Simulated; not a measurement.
**Bi: stress in a strained cell**

Aim: deform Bi (equal xx and yy strain of +1 %) and compute stress, forces and field gradients with LAPW, PAW and all-electron datasets made for the crystal.

Program: an electronic-structure code. Level of theory: DFT PBEsol, scalar-relativistic. These are calculated values, not measurements.

## Step 1: The starting structure

Symmetry: C2/m, No. 12, monoclinic system. The conventional cell has a = 6.673 Å, b = 6.111 Å, c = 3.300 Å, α = 90.00°, β = 110.41°, γ = 90.00°. Bi (site symmetry m) has 6 Bi at 3.15 to 3.31 Å as nearest neighbours.

As a file:

```xyz
2
Lattice="3.3363 -3.0554 0.0000 3.3363 3.0554 0.0000 -1.1510 0.0000 3.0929" Properties=species:S:1:pos:R:3 pbc="T T T"
Bi    1.5087    0.0000    0.4608
Bi    4.0129    0.0000    2.6321
```

Atoms are numbered in the order of the input: Bi1, Bi2.

## Step 2: After the deformation

Space group C2/m before, C2/m after.

## Step 3: LAPW, all electrons

The input, input.yaml:

```yaml
crystal:
  lattice:
    - [3.3696428, -3.085954, 0.0]
    - [3.3696428, 3.085954, 0.0]
    - [-1.1624898, 0.0, 3.09291]
  atoms:
    - { symbol: Bi, position: [0.2518, 0.2518, 0.149] }
    - { symbol: Bi, position: [0.7482, 0.7482, 0.851] }
kpoints:
  mp_grid: { grid: [8, 8, 11] }
  band_path:
    path:
      - [0.0, 0.0, 0.0]
      - [-0.4892978552, 0.4892978552, 0.0]
      - [-0.5107021448, -0.4892978552, 0.0]
      - [-0.5, -0.5, 0.0]
      - [0.0, 0.0, 0.0]
      - [-0.5, -0.5, 0.5]
      - [-0.6824216468, -0.3175783532, 0.5]
      - [-0.3175783532, 0.3175783532, 0.5]
      - [0.0, 0.0, 0.5]
    npoints: 5
scf:
  occupations: { method: fermi_dirac, width: 0.05 }
hamiltonian:
  xc: pbesol
  pseudopotentials: { kind: all_electron, lapw: { basis_error: 0.00025 } }
output:
  forces: true
  stress: true
  eigenvalues: true
```

Command:

```
> dft run input.yaml --threads 1 --pin off --max-ram 3072MiB --backend cpu --events-out ev --progress --plain --runs-dir out
```

Standard output, cut to the lines that bear on the results:

```text
LAPW: plane waves up to 7.695 Å⁻¹, error target 2.5e-4 eV per atom; small_component_spin mean_spin; Bi in spheres of 1.592 Å, 37 of its electrons in bands, Dirac shells []
[...]
Pseudopotentials: kind: all_electron
Pseudopotential: Bi, LAPW, valence charge 37, Koelling and Harmon's equation, gaussian nucleus
Functional definition: PBEsol
[...]
Crystal: 2 atoms, lattice volume = 64.324 Å³
Basis set: ecut = 225.6260443790704 eV, 489 PW (Γ), exchange–correlation at level 2
Bands: 45, of which v1, the nominal top of the filled ones, is band 37 counted from 1 (36 counted from 0)
Symmetry: 4 space group operations
Space group: C2/m (ITA 12), of the structure as read, at distance tolerance 4.0e-5 Å
k-points: 201 of 704
[...]
SCF iter   1: F=—  HF=-1171102.887064 eV  |F-HF|=—  |Δ(HF+E_count)|=         —  Δρ=6.87e-3  dr2=2.22e-2  ethr=2.99e-5  ⟨swp⟩=3.1  Hψ=57391  notcnv=0
[...]
SCF iter   7: F=-1171102.876242 eV  HF=-1171102.876242 eV  |F-HF|=3.26e-9  |Δ(HF+E_count)|=   5.15e-8  Δρ=1.87e-6  dr2=3.52e-9  ethr=3.16e-11  ⟨swp⟩=3.0  Hψ=26770  notcnv=0
[...]
NSCF: frozen V_eff on 41 k-points
SCF converged after 7 iterations
Free energy (F): -1171102.876242 eV
[...]
E sigma→0 (E₀):  -1171102.871796 eV
Entropy (-TS):   -0.008893 eV (-4.446 meV/atom)
Fermi energy:    14.896902 eV
[...]
--- Forces (eV/Å), atoms counted from 1 ---
  atom   1  Bi    -0.06707347    -0.00000000    -0.07889619
  atom   2  Bi     0.06707347     0.00000000     0.07889619
[...]
--- Stress (GPa, compression-positive) ---
        0.552013       0.000000      -0.369781
        0.000000      -0.888498      -0.000000
       -0.369781      -0.000000       0.573459
  P = ⅓ Tr σ = 0.0790 GPa (0.790 kbar)
--- Band table (eV; the first three rows and the last of 201) ---
[...]
```

It took 1.9 min on 1 thread of Arm Neoverse V1, shared host; peak memory 0.9 GiB.

This run gives: pressure 0.08 GPa; no gap; largest force 0.104 eV/Å.

## Step 4: PAW with frozen cores

The input, input.yaml:

```yaml
crystal:
  lattice:
    - [3.3696428, -3.085954, 0.0]
    - [3.3696428, 3.085954, 0.0]
    - [-1.1624898, 0.0, 3.09291]
  atoms:
    - { symbol: Bi, position: [0.2518, 0.2518, 0.149] }
    - { symbol: Bi, position: [0.7482, 0.7482, 0.851] }
kpoints:
  mp_grid: { grid: [8, 8, 11] }
scf:
  occupations: { method: fermi_dirac, width: 0.05 }
hamiltonian:
  xc: pbesol
  pseudopotentials: { kind: paw }
output:
  forces: true
  stress: true
  eigenvalues: true
  efg: { contact_densities: true }
  write_density: true
  write_potential: true
  elf: true
  volumetric_format: npy
```

Command:

```
> dft run input.yaml --threads 1 --pin off --max-ram 3072MiB --backend cpu --events-out ev --progress --plain --runs-dir out
```

Standard output, cut to the lines that bear on the results:

```text
Bi: output.efg is read without spin–orbit coupling, which moves field gradients at and beside such atoms by some per cent and up to a factor of two; PAW files take it under magnetization.noncollinear and magnetization.spin_orbit
[...]
Pseudopotentials: kind: paw
Pseudopotential: Bi, paw, valence charge 15, recommended cutoff 420 eV (normal)
Functional definition: PBEsol
[...]
Crystal: 2 atoms, lattice volume = 64.324 Å³
Basis set: ecut = 420 eV, 1281 PW (Γ), exchange–correlation on 64×64×48 points (8 copies of the dense FFT grid, shifted against one another)
Bands: 19, of which v1, the nominal top of the filled ones, is band 15 counted from 1 (14 counted from 0)
Symmetry: 4 space group operations
Space group: C2/m (ITA 12), of the structure as read, at distance tolerance 4.0e-5 Å
k-points: 201 of 704
[...]
  atom   1  Bi    -0.06727631    -0.00000000    -0.07917517
  atom   2  Bi     0.06727631     0.00000000     0.07917517
[...]
--- Stress (GPa, compression-positive) ---
        0.531152       0.000000      -0.371263
        0.000000      -0.907124      -0.000000
       -0.371263      -0.000000       0.552202
  P = ⅓ Tr σ = 0.0587 GPa (0.587 kbar)
--- PAW observables at the nuclei: V_zz in 10²¹ V/m², potentials from the cell's mean, atoms counted from 1 ---
  atom   1  Bi V_zz =   -11.711156   η = 0.0551   by run symmetry: allowed
            electrostatic potential = -17832.320407 V   contact ρ = 17883937.030690 e/Å³
  atom   2  Bi V_zz =   -11.711156   η = 0.0551   by run symmetry: allowed
            electrostatic potential = -17832.320407 V   contact ρ = 17883937.030690 e/Å³
--- Band table (eV; the first three rows and the last of 201) ---
  k-point 0: bands = ["-11.9990", "-11.9559", "-11.9144", "-11.8864", "-11.7830", "-11.7483", "-11.7350", "-11.7290", "-11.6913", "-11.5912", "-2.4851", "1.8804", "7.7600", "7.9470", "13.6203", "14.3476", "14.7871", "15.1302", "15.5341"]
[...]
```

Run time: 20 s. Hardware: 1 thread of Arm Neoverse V1, shared host; peak memory 0.5 GiB.

Read from it: pressure 0.06 GPa; no gap; largest force 0.104 eV/Å; Vzz Bi1 -11.71 (η = 0.06) (10²¹ V/m²).

The fields are shown in the conventional cell of this run's space group, carried over from its grid by interpolation.

Density in a lattice plane of the grid's cell (edges 6.74 and 3.30 Å, at 0.000 of the third edge), which holds Bi.

Ten even steps from ' ' (0.06 e/Å³) to '@' (7.42 e/Å³):
```
      ..::::::..              ..==%%@@@@++::    
                              ::**@@@@##==..    
                              ::++****==..      
                              ..::::::..        
                                                
          ..::::::..                            
        ..==****++::                            
      ..==##@@@@**::                            
      ::++@@@@%%==..              ..::::::..    
      ::==****==..              ..==****==::    
```
Columns run along the first of these edges and rows up along the second, over one cell in 24 and 10 even steps from the bottom left corner. Atoms in the plane (fractional): Bi at (0.25, 0.15), Bi at (0.75, 0.85).

ELF in the same plane.

Ten even steps from ' ' (0.10) to '@' (0.45):
```
@@@@%%@@@@%%@@@@%%##==::::##@@@@++  ::  --@@@@@@
####%%%%%%%%%%%%##++::::++%%@@@@--  ::  **@@@@%%
====++**######**++==--==**@@@@@@++::--**@@@@%%**
....::==++##########******%%@@@@@@%%@@@@@@%%**--
    ::++##%%%%@@@@%%%%##**##%%%%@@@@%%%%##++::  
..--**%%@@@@@@%%@@@@@@%%******##########++==::..
==**%%@@@@**--::++@@@@@@**==--==++**######**++==
##%%@@@@**  ::  --@@@@%%++::::++##%%%%%%%%%%%%##
@@@@@@@@--  ::  ++@@@@##::::==##%%@@@@%%@@@@%%@@
@@@@@@@@++..::**@@@@%%==..==%%@@@@**::..++@@@@@@
```
Columns run along the first of these edges and rows up along the second, over one cell in 24 and 10 even steps from the bottom left corner. Atoms in the plane (fractional): Bi at (0.25, 0.15), Bi at (0.75, 0.85).

Both are smooth fields of the valence electrons: close to the nuclei they are not physical.

## Step 5: Datasets made for this crystal

input.yaml, as its differences from that of step 4:

```diff
@@ -14,3 +14,3 @@
   xc: pbesol
-  pseudopotentials: { kind: paw }
+  pseudopotentials: { kind: all_electron, datasets: crystal }
 output:
@@ -20,5 +20 @@
   efg: { contact_densities: true }
-  write_density: true
-  write_potential: true
-  elf: true
-  volumetric_format: npy
```

Command:

```
> dft run input.yaml --threads 1 --pin off --max-ram 3072MiB --backend cpu --events-out ev --progress --plain --runs-dir out
```

Standard output, cut to the lines that bear on the results:

```text
[...]
Bi: output.efg is read without spin–orbit coupling, which moves field gradients at and beside such atoms by some per cent and up to a factor of two; PAW files take it under magnetization.noncollinear and magnetization.spin_orbit
[...]
Pseudopotentials: kind: all_electron
Pseudopotential: Bi, paw, valence charge 15, recommended cutoff 260 eV (normal), Koelling and Harmon's equation, gaussian nucleus
Functional definition: PBEsol
[...]
Crystal: 2 atoms, lattice volume = 64.324 Å³
Basis set: ecut = 260 eV, 611 PW (Γ), exchange–correlation on 50×50×36 points (8 copies of the dense FFT grid, shifted against one another)
Bands: 19, of which v1, the nominal top of the filled ones, is band 15 counted from 1 (14 counted from 0)
Symmetry: 4 space group operations
Space group: C2/m (ITA 12), of the structure as read, at distance tolerance 4.0e-5 Å
k-points: 201 of 704
[...]
  atom   1  Bi    -0.06712110    -0.00000000    -0.07892827
  atom   2  Bi     0.06712110     0.00000000     0.07892827
[...]
--- Stress (GPa, compression-positive) ---
        0.551964       0.000000      -0.369633
        0.000000      -0.888498      -0.000000
       -0.369633      -0.000000       0.573739
  P = ⅓ Tr σ = 0.0791 GPa (0.791 kbar)
--- PAW observables at the nuclei: V_zz in 10²¹ V/m², potentials from the cell's mean, atoms counted from 1 ---
  atom   1  Bi V_zz =   -11.758197   η = 0.0566   by run symmetry: allowed
            electrostatic potential = -17829.088645 V   contact ρ = 17871091.663065 e/Å³
  atom   2  Bi V_zz =   -11.758197   η = 0.0566   by run symmetry: allowed
            electrostatic potential = -17829.088645 V   contact ρ = 17871091.663065 e/Å³
--- Band table (eV; the first three rows and the last of 201) ---
  k-point 0: bands = ["-8.0203", "-7.9756", "-7.9341", "-7.9074", "-7.8021", "-7.7697", "-7.7543", "-7.7505", "-7.7125", "-7.6130", "1.5021", "5.8684", "11.7469", "11.9328", "17.6078", "18.3333", "18.7736"]
[...]
```

Run time: 24 s. Hardware: 1 thread of Arm Neoverse V1, shared host; peak memory 0.62 GiB.

Result: pressure 0.08 GPa; no gap; largest force 0.104 eV/Å; Vzz Bi1 -11.76 (η = 0.06) (10²¹ V/m²).

## Step 6: Stress and forces compared

Stress (GPa, compression positive):

| method | xx | yy | zz | yz | xz | xy |
| --- | --- | --- | --- | --- | --- | --- |
| LAPW | 0.55 | -0.89 | 0.57 | 0.00 | -0.37 | 0.00 |
| PAW | 0.53 | -0.91 | 0.55 | 0.00 | -0.37 | 0.00 |
| crystal datasets | 0.55 | -0.89 | 0.57 | 0.00 | -0.37 | 0.00 |

Forces (eV/Å):

| atom | LAPW x | LAPW y | LAPW z | PAW x | PAW y | PAW z | crystal datasets x | crystal datasets y | crystal datasets z |
| --- | --- | --- | --- | --- | --- | --- | --- | --- | --- |
| Bi1 | -0.067 | 0.000 | -0.079 | -0.067 | 0.000 | -0.079 | -0.067 | 0.000 | -0.079 |
| Bi2 | 0.067 | 0.000 | 0.079 | 0.067 | 0.000 | 0.079 | 0.067 | 0.000 | 0.079 |

| method | pressure (GPa) | largest force (eV/Å) | Vzz Bi1 (10²¹ V/m²) | SCF cycles, all passes |
| --- | --- | --- | --- | --- |
| LAPW | 0.08 | 0.104 | – | 7 |
| PAW | 0.06 | 0.104 | -11.71 | 6 |
| crystal datasets | 0.08 | 0.104 | -11.76 | 7 |

## Step 7: What came out

| quantity | value |
| --- | --- |
| pressure | LAPW 0.08, PAW 0.06, crystal datasets 0.08 GPa |
| largest shear or deviatoric stress (LAPW) | 0.97 GPa |

In words: The largest part of the stress beyond the pressure is 0.97 GPa in size, in the yy component; the atoms are carried along and not relaxed. No run of the undeformed cell stands beside it, so the pressure holds what the given cell had before the change. PAW: stress within 0.02 GPa of LAPW, forces within 1 meV/Å. Crystal datasets: stress within 0.01 GPa of LAPW, forces within 1 meV/Å. Spin-orbit coupling is left out, though the cell holds Bi; in elements this heavy it can shift bands and gaps by tenths of an eV.
